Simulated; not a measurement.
# Pb: energies, forces and stress near the listed structure

How do energy, forces, pressure and gap of Pb change under moves of single atoms, further strains and shifts, distortions that keep the symmetry? Each case is one self-consistent run.

Program: an electronic-structure code. Level of theory: DFT PBEsol, scalar-relativistic, plane waves, PAW. These are calculated values, not measurements.

**1. The starting structure**

It takes space group Fd-3m (No. 227, cubic). Conventional cell: a = 6.878 Å, b = 6.878 Å, c = 6.878 Å, α = 90.00°, β = 90.00°, γ = 90.00°. Pb (site symmetry -43m) is surrounded by 4 Pb at 2.98 Å.

Structure file:

```
Pb
1.0
     0.00000    3.43900    3.43900
     3.43900    0.00000    3.43900
     3.43900    3.43900    0.00000
Pb
2
Direct
  0.50000 0.50000 0.50000
  0.75000 0.75000 0.75000
```

The structure comes from the Materials Project (structure only).

**2. A distortion that keeps the symmetry**

Against the listed cell: strain xx, yy, zz, yz, xz, xy = +1.2, +1.2, +1.2, +0.0, +0.0, +0.0 %.

input.yaml reads:

```yaml
crystal:
  lattice:
    - [0.0, 3.4817812162, 3.4817812162]
    - [3.4817812162, 0.0, 3.4817812162]
    - [3.4817812162, 3.4817812162, 0.0]
  atoms:
    - { symbol: Pb, position: [0.5, 0.5, 0.5] }
    - { symbol: Pb, position: [0.75, 0.75, 0.75] }
basis:
  ecutwfc: 420
kpoints:
  mp_grid: { grid: [10, 10, 10] }
hamiltonian:
  xc: pbesol
scf:
  occupations: { method: gaussian, width: 0.1 }
output:
  forces: true
  stress: true
  eigenvalues: true
```

Launch:

```sh
dft run input.yaml --threads 1 --pin off --max-ram 1331MiB --backend cpu --events-out ev --progress --plain --runs-dir out
```

The log of the run, cut to the lines that bear on the results:

```text
Warning: RAYON_NUM_THREADS=1 ignored (pool sized by the plan → 1); use --threads N
[...]
Pseudopotentials: kind: paw
Pseudopotential: Pb, paw, valence charge 14, recommended cutoff 420 eV (normal), Pb.paw
Functional definition: PBEsol
[...]
Crystal: 2 atoms, lattice volume = 84.418 Å³
Basis set: ecut = 420 eV, 1639 PW (Γ), exchange–correlation on 72×72×72 points (8 copies of the dense FFT grid, shifted against one another)
Bands: 18, of which v1, the nominal top of the filled ones, is band 14 counted from 1 (13 counted from 0)
Symmetry: 48 space group operations
Space group: Fd-3m (ITA 227), of the structure as read, at distance tolerance 4.4e-5 Å
k-points: 47 of 1000
[...]
SCF iter   1: F=—  HF=-23509.236555 eV  |F-HF|=—  |Δ(HF+E_count)|=         —  Δρ=1.89e-3  dr2=4.57e-3  ethr=1.77e-3  ⟨swp⟩=6.1  Hψ=4420  notcnv=0
[...]
SCF iter   6: F=-23509.233254 eV  HF=-23509.233254 eV  |F-HF|=3.44e-9  |Δ(HF+E_count)|=   4.64e-8  Δρ=2.40e-6  dr2=4.39e-9  ethr=3.57e-10  ⟨swp⟩=6.7  Hψ=4030  notcnv=0
[...]
SCF converged after 6 iterations
Free energy (F): -23509.233254 eV
[...]
E sigma→0 (E₀):  -23509.232253 eV
Entropy (-TS):   -0.002004 eV (-1.002 meV/atom)
Fermi energy:    6.494101 eV
[...]
--- Forces (eV/Å), atoms counted from 1 ---
  atom   1  Pb     0.00000000     0.00000000     0.00000000
  atom   2  Pb     0.00000000     0.00000000     0.00000000
[...]
--- Stress (GPa, compression-positive) ---
       -0.704863      -0.000000       0.000000
       -0.000000      -0.704863      -0.000000
        0.000000      -0.000000      -0.704863
  P = ⅓ Tr σ = -0.7049 GPa (-7.049 kbar)
--- Band table (eV; the first three rows and the last of 47) ---
  k-point 0: bands = ["-10.6025", "-10.6025", "-10.6025", "-10.5303", "-10.5303", "-10.1368", "-10.1368", "-10.1368", "-10.1180", "-10.1180", "-4.4554", "2.3543", "6.8599", "6.8599", "6.8599", "8.8527", "8.8527", "8.8527"]
[...]
```

Wall time 8 s (1 thread of an x86-64 CPU, shared host); peak memory 0.39 GiB.

**3. A change within the space group**

Against the listed cell: strain xx, yy, zz, yz, xz, xy = +4.2, +4.2, +4.2, +0.0, +0.0, +0.0 %.

Changes to input.yaml since step 2:

```diff
@@ -2,5 +2,5 @@
   lattice:
-    - [0.0, 3.4817812162, 3.4817812162]
-    - [3.4817812162, 0.0, 3.4817812162]
-    - [3.4817812162, 3.4817812162, 0.0]
+    - [0.0, 3.5828190378, 3.5828190378]
+    - [3.5828190378, 0.0, 3.5828190378]
+    - [3.5828190378, 3.5828190378, 0.0]
   atoms:
```

Launch:

```sh
dft run input.yaml --threads 1 --pin off --max-ram 1331MiB --backend cpu --events-out ev --progress --plain --runs-dir out
```

The log of the run, cut to the lines that bear on the results:

```text
Warning: RAYON_NUM_THREADS=1 ignored (pool sized by the plan → 1); use --threads N
[...]
[... 3 set-up lines as earlier in the session ...]
[...]
Crystal: 2 atoms, lattice volume = 91.982 Å³
Basis set: ecut = 420 eV, 1807 PW (Γ), exchange–correlation on 72×72×72 points (8 copies of the dense FFT grid, shifted against one another)
Bands: 18, of which v1, the nominal top of the filled ones, is band 14 counted from 1 (13 counted from 0)
[... 1 set-up line as earlier in the session ...]
Space group: Fd-3m (ITA 227), of the structure as read, at distance tolerance 4.5e-5 Å
k-points: 47 of 1000
[...]
SCF iter   1: F=—  HF=-23509.155484 eV  |F-HF|=—  |Δ(HF+E_count)|=         —  Δρ=1.74e-3  dr2=4.15e-3  ethr=1.77e-3  ⟨swp⟩=6.1  Hψ=4319  notcnv=0
[...]
SCF iter   7: F=-23509.152034 eV  HF=-23509.152034 eV  |F-HF|=8.68e-9  |Δ(HF+E_count)|=   5.70e-7  Δρ=3.93e-6  dr2=1.40e-8  ethr=3.57e-10  ⟨swp⟩=5.2  Hψ=4675  notcnv=0
[...]
SCF converged after 7 iterations
Free energy (F): -23509.152034 eV
[...]
E sigma→0 (E₀):  -23509.150186 eV
Entropy (-TS):   -0.003695 eV (-1.848 meV/atom)
Fermi energy:    5.557724 eV
[...]
--- Forces (eV/Å), atoms counted from 1 ---
  atom   1  Pb     0.00000000     0.00000000     0.00000000
  atom   2  Pb    -0.00000000    -0.00000000     0.00000000
[...]
--- Stress (GPa, compression-positive) ---
       -2.569812       0.000000       0.000000
        0.000000      -2.569812       0.000000
       -0.000000      -0.000000      -2.569812
  P = ⅓ Tr σ = -2.5698 GPa (-25.698 kbar)
--- Band table (eV; the first three rows and the last of 47) ---
  k-point 0: bands = ["-11.3904", "-11.3904", "-11.3904", "-11.3309", "-11.3309", "-11.0161", "-11.0161", "-11.0161", "-11.0090", "-11.0090", "-4.9206", "1.0038", "5.9086", "5.9086", "5.9086", "7.8630", "7.8630", "7.8630"]
[...]
```

Run time: 9.1 s. Hardware: 1 thread of an x86-64 CPU, shared host; peak memory 0.39 GiB.

**4. A change within a subgroup**

Against the listed cell: strain xx, yy, zz, yz, xz, xy = -1.3, -1.3, -1.3, +2.0, +2.0, +2.0 %; atoms moved by 0.10 Å root mean square, at most 0.10 Å.

input.yaml reads:

```yaml
crystal:
  lattice:
    - [0.1375600022, 3.4647237759, 3.4647237759]
    - [3.4647237759, 0.1375600022, 3.4647237759]
    - [3.4647237759, 3.4647237759, 0.1375600022]
  atoms:
    - { symbol: Pb, position: [0.4916058409, 0.4916058409, 0.4916058409] }
    - { symbol: Pb, position: [0.7583941591, 0.7583941591, 0.7583941591] }
basis:
  ecutwfc: 420
kpoints:
  mp_grid: { grid: [9, 9, 9] }
hamiltonian:
  xc: pbesol
scf:
  occupations: { method: gaussian, width: 0.1 }
output:
  forces: true
  stress: true
  eigenvalues: true
```

Launch:

```sh
dft run input.yaml --threads 1 --pin off --max-ram 1331MiB --backend cpu --events-out ev --progress --plain --runs-dir out
```

The log of the run, cut to the lines that bear on the results:

```text
Warning: RAYON_NUM_THREADS=1 ignored (pool sized by the plan → 1); use --threads N
[...]
[... 3 set-up lines as earlier in the session ...]
[...]
Crystal: 2 atoms, lattice volume = 78.232 Å³
Basis set: ecut = 420 eV, 1525 PW (Γ), exchange–correlation on 72×72×72 points (8 copies of the dense FFT grid, shifted against one another)
Bands: 18, of which v1, the nominal top of the filled ones, is band 14 counted from 1 (13 counted from 0)
Symmetry: 12 space group operations
Space group: R-3m (ITA 166), of the structure as read, at distance tolerance 4.3e-5 Å
k-points: 85 of 729
[...]
SCF iter   1: F=—  HF=-23509.001800 eV  |F-HF|=—  |Δ(HF+E_count)|=         —  Δρ=2.04e-3  dr2=4.50e-3  ethr=1.77e-3  ⟨swp⟩=6.2  Hψ=8131  notcnv=0
[...]
SCF iter   7: F=-23509.000459 eV  HF=-23509.000459 eV  |F-HF|=7.28e-10  |Δ(HF+E_count)|=   1.73e-7  Δρ=5.40e-6  dr2=2.53e-8  ethr=3.57e-10  ⟨swp⟩=7.0  Hψ=7350  notcnv=0
[...]
SCF converged after 7 iterations
Free energy (F): -23509.000459 eV
[...]
E sigma→0 (E₀):  -23508.999555 eV
Entropy (-TS):   -0.001808 eV (-0.904 meV/atom)
Fermi energy:    7.413130 eV
[...]
--- Forces (eV/Å), atoms counted from 1 ---
  atom   1  Pb     0.64832342     0.64832342     0.64832342
  atom   2  Pb    -0.64832342    -0.64832342    -0.64832342
[...]
--- Stress (GPa, compression-positive) ---
        3.193081      -2.641151      -2.641151
       -2.641151       3.193081      -2.641151
       -2.641151      -2.641151       3.193081
  P = ⅓ Tr σ = 3.1931 GPa (31.931 kbar)
--- Band table (eV; the first three rows and the last of 85) ---
  k-point 0: bands = ["-10.0078", "-10.0078", "-9.8526", "-9.8526", "-9.8196", "-9.4154", "-9.2962", "-9.2962", "-9.2937", "-9.2937", "-4.1072", "3.7351", "7.5131", "7.5131", "8.4138", "8.7638", "10.3221", "10.3221"]
[...]
```

Run time: 14 s. Hardware: 1 thread of an x86-64 CPU, shared host; peak memory 0.42 GiB.

Sizes of the forces (eV/Å): Pb1 1.12, Pb2 1.12.

**5. One atom moved**

The change: atom 1 (Pb) moved by 0.15 Å.

input.yaml reads:

```yaml
crystal:
  lattice:
    - [0.0, 3.4390000555, 3.4390000555]
    - [3.4390000555, 0.0, 3.4390000555]
    - [3.4390000555, 3.4390000555, 0.0]
  atoms:
    - { symbol: Pb, position: [0.5177260829, 0.5049694678, 0.5142076183] }
    - { symbol: Pb, position: [0.75, 0.75, 0.75] }
basis:
  ecutwfc: 420
kpoints:
  mp_grid: { grid: [10, 10, 10] }
hamiltonian:
  xc: pbesol
scf:
  occupations: { method: gaussian, width: 0.1 }
output:
  forces: true
  stress: true
  eigenvalues: true
```

Launch:

```sh
dft run input.yaml --threads 1 --pin off --max-ram 1331MiB --backend cpu --events-out ev --progress --plain --runs-dir out
```

The log of the run, cut to the lines that bear on the results:

```text
Warning: RAYON_NUM_THREADS=1 ignored (pool sized by the plan → 1); use --threads N
[...]
[... 3 set-up lines as earlier in the session ...]
[...]
Crystal: 2 atoms, lattice volume = 81.344 Å³
Basis set: ecut = 420 eV, 1639 PW (Γ), exchange–correlation on 72×72×72 points (8 copies of the dense FFT grid, shifted against one another)
Bands: 18, of which v1, the nominal top of the filled ones, is band 14 counted from 1 (13 counted from 0)
Symmetry: 2 space group operations
Space group: P-1 (ITA 2), of the structure as read, at distance tolerance 4.3e-5 Å
k-points: 504 of 1000
[...]
SCF iter   1: F=—  HF=-23509.175393 eV  |F-HF|=—  |Δ(HF+E_count)|=         —  Δρ=1.99e-3  dr2=4.70e-3  ethr=1.77e-3  ⟨swp⟩=6.1  Hψ=46870  notcnv=0
[...]
SCF iter   7: F=-23509.173232 eV  HF=-23509.173232 eV  |F-HF|=9.68e-9  |Δ(HF+E_count)|=   1.70e-7  Δρ=5.20e-6  dr2=2.15e-8  ethr=3.57e-10  ⟨swp⟩=7.0  Hψ=44671  notcnv=0
[...]
SCF converged after 7 iterations
Free energy (F): -23509.173232 eV
[...]
E sigma→0 (E₀):  -23509.171908 eV
Entropy (-TS):   -0.002647 eV (-1.323 meV/atom)
Fermi energy:    6.926938 eV
[...]
--- Forces (eV/Å), atoms counted from 1 ---
  atom   1  Pb    -0.44250973    -0.60962801    -0.48572731
  atom   2  Pb     0.44250973     0.60962801     0.48572731
[...]
--- Stress (GPa, compression-positive) ---
        0.796629       1.319795       1.717112
        1.319795       0.653199       1.178982
        1.717112       1.178982       0.766797
  P = ⅓ Tr σ = 0.7389 GPa (7.389 kbar)
--- Band table (eV; the first three rows and the last of 504) ---
  k-point 0: bands = ["-10.3644", "-10.2286", "-10.2107", "-10.1898", "-10.1863", "-9.7748", "-9.7669", "-9.7230", "-9.7184", "-9.7007", "-4.2585", "2.9892", "6.8521", "7.4809", "7.6123", "8.9992", "9.1255", "9.7858"]
[...]
```

It took 79 s on 1 thread of an x86-64 CPU, shared host; peak memory 0.81 GiB.

**6. All points side by side**

```
step                                  case  energy (meV/atom)  pressure (GPa)  largest force (eV/Å)  gap on the mesh (eV)
   2  a distortion that keeps the symmetry               +0.0            -0.7                  0.00                  0.00
   3       a change within the space group              +41.0            -2.6                  0.00                  0.00
   4            a change within a subgroup            +116.3*             3.2                  1.12                  0.00
   5                        one atom moved              +30.2             0.7                  0.90                  0.00
```

Energies are counted from step 2, with the smearing taken to zero; a star marks another k mesh, which can shift energies by itself, so starred rows don't rank against the others. A gap of 0.00 means none on the mesh at this level.

In words: Among the distorted cells of the listed formula and level the largest force, 1.12 eV/Å, comes in step 4, shared by 2 atoms. The pressure is 3.2 GPa in the smallest cell and -2.6 GPa in the largest; between them shape and moved atoms count too. The distorted cells of the listed formula and level show no gap on the mesh. The runs treat Pb without spin-orbit coupling.
